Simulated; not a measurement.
Program: an electronic-structure code.

input.yaml

```yaml
accuracy: low
crystal:
  lattice:
    - [6.426467, -4.605998, 0.0]
    - [6.426467, 4.605998, 0.0]
    - [0.0, 0.0, 11.524978]
  atoms:
    - { symbol: K, position: [0.06346805, 0.56379436, 0.2526267] }
    - { symbol: K, position: [0.91917168, 0.50745736, 0.7479] }
    - { symbol: K, position: [0.46598158, 0.88971537, 0.24969834] }
    - { symbol: Pt, position: [-0.00197876, -0.00595932, 0.50498674] }
    - { symbol: Pt, position: [-0.00645197, 0.00126342, 0.00193053] }
    - { symbol: I, position: [0.72059147, 0.30438431, 0.5310585] }
    - { symbol: I, position: [0.31957678, 0.71464494, 0.47002948] }
    - { symbol: I, position: [0.72540528, 0.29772454, 0.97224591] }
    - { symbol: I, position: [0.29225648, 0.69771338, 0.0266739] }
    - { symbol: I, position: [0.18854411, 0.21480392, 0.51185816] }
    - { symbol: I, position: [0.20445683, 0.20045827, 0.00437497] }
    - { symbol: I, position: [0.8010604, 0.79156975, 0.49546427] }
    - { symbol: I, position: [0.80457811, 0.75694945, 0.01575965] }
    - { symbol: I, position: [0.94933327, 0.05630281, 0.25044333] }
    - { symbol: I, position: [0.03804459, 0.95858445, 0.75539593] }
total_charge: -1
basis:
  ecutwfc: 420.0
kpoints:
  mp_grid: { grid: [2, 2, 1] }
hamiltonian:
  xc: pbesol
scf:
  occupations: { method: fermi_dirac, width: 0.05 }
  lower_state_search: "off"
  max_iter: 100
md:
  timestep: 2
  n_steps: 25
  ensemble: nvt_langevin
  temperature: 30000.0
  initial_velocities: maxwell_boltzmann
  seed: 904346
  friction: 0.005
```

Command:

```bash
$ dft run input.yaml --threads 2 --pin off --max-ram 5120MiB --backend cpu --events-out ev --progress --plain --runs-dir out
```

**Question.** Is this a sound run?

**Answer.** The starting temperature is far beyond what bonds survive. The program accepted the input, but its numbers aren't properties of this system. The run was cut off at its time limit.

```
md step     0: t =     0.00 fs  T = 28000.0 K  F+E_penalty+E_count = -103644.18123094 eV  E_kin = 54.289200 eV  (12 SCF iters)
md step     1: t =     2.00 fs  T = 25749.9 K  F+E_penalty+E_count = -103644.16362131 eV  E_kin = 49.926547 eV  (10 SCF iters)
md step     2: t =     4.00 fs  T = 26181.2 K  F+E_penalty+E_count = -103644.05992816 eV  E_kin = 50.762748 eV  (10 SCF iters)
md step     3: t =     6.00 fs  T = 23213.0 K  F+E_penalty+E_count = -103643.87639278 eV  E_kin = 45.007621 eV  (10 SCF iters)
md step     4: t =     8.00 fs  T = 20784.2 K  F+E_penalty+E_count = -103643.61929131 eV  E_kin = 40.298507 eV  (10 SCF iters)
md step     5: t =    10.00 fs  T = 20254.0 K  F+E_penalty+E_count = -103643.28391355 eV  E_kin = 39.270459 eV  (7 SCF iters)
md step     6: t =    12.00 fs  T = 20039.5 K  F+E_penalty+E_count = -103642.87209044 eV  E_kin = 38.854603 eV  (7 SCF iters)
md step     7: t =    14.00 fs  T = 19274.3 K  F+E_penalty+E_count = -103642.40327477 eV  E_kin = 37.370914 eV  (8 SCF iters)
md step     8: t =    16.00 fs  T = 16476.1 K  F+E_penalty+E_count = -103641.91659707 eV  E_kin = 31.945535 eV  (7 SCF iters)
md step     9: t =    18.00 fs  T = 18864.3 K  F+E_penalty+E_count = -103641.41780594 eV  E_kin = 36.575998 eV  (8 SCF iters)
md step    10: t =    20.00 fs  T = 17791.6 K  F+E_penalty+E_count = -103640.91370447 eV  E_kin = 34.496056 eV  (11 SCF iters)
md step    11: t =    22.00 fs  T = 19244.9 K  F+E_penalty+E_count = -103640.38828571 eV  E_kin = 37.313948 eV  (9 SCF iters)
md step    12: t =    24.00 fs  T = 17990.2 K  F+E_penalty+E_count = -103639.84268071 eV  E_kin = 34.881281 eV  (10 SCF iters)
md step    13: t =    26.00 fs  T = 17734.7 K  F+E_penalty+E_count = -103639.27872245 eV  E_kin = 34.385815 eV  (10 SCF iters)
md step    14: t =    28.00 fs  T = 17505.5 K  F+E_penalty+E_count = -103638.69942202 eV  E_kin = 33.941341 eV  (10 SCF iters)
md step    15: t =    30.00 fs  T = 16519.0 K  F+E_penalty+E_count = -103638.10510257 eV  E_kin = 32.028724 eV  (11 SCF iters)
md step    16: t =    32.00 fs  T = 14850.4 K  F+E_penalty+E_count = -103637.48729659 eV  E_kin = 28.793388 eV  (12 SCF iters)
md step    17: t =    34.00 fs  T = 13753.1 K  F+E_penalty+E_count = -103636.89280693 eV  E_kin = 26.665797 eV  (11 SCF iters)
md step    18: t =    36.00 fs  T = 13123.4 K  F+E_penalty+E_count = -103636.36164110 eV  E_kin = 25.445041 eV  (10 SCF iters)
md step    19: t =    38.00 fs  T = 13416.8 K  F+E_penalty+E_count = -103635.91156461 eV  E_kin = 26.013821 eV  (11 SCF iters)
md step    20: t =    40.00 fs  T = 13541.5 K  F+E_penalty+E_count = -103635.55677439 eV  E_kin = 26.255623 eV  (14 SCF iters)
md step    21: t =    42.00 fs  T = 12524.2 K  F+E_penalty+E_count = -103635.25987800 eV  E_kin = 24.283092 eV  (11 SCF iters)
md step    22: t =    44.00 fs  T = 12906.2 K  F+E_penalty+E_count = -103635.00255210 eV  E_kin = 25.023923 eV  (11 SCF iters)
md step    23: t =    46.00 fs  T = 13709.7 K  F+E_penalty+E_count = -103634.82740359 eV  E_kin = 26.581653 eV  (11 SCF iters)
md step    24: t =    48.00 fs  T = 14509.8 K  F+E_penalty+E_count = -103634.69409997 eV  E_kin = 28.133112 eV  (12 SCF iters)
Error: SIGTERM received: cancelled by the caller after 1 completed SCF iterations
```

The PBEsol dynamics run behind this (15 atoms in its input) was stopped at its time limit after 4 min of wall time on 2 threads of Intel Xeon 6975P-C (Granite Rapids). The host was shared, so the time is rough. The program was a development build.
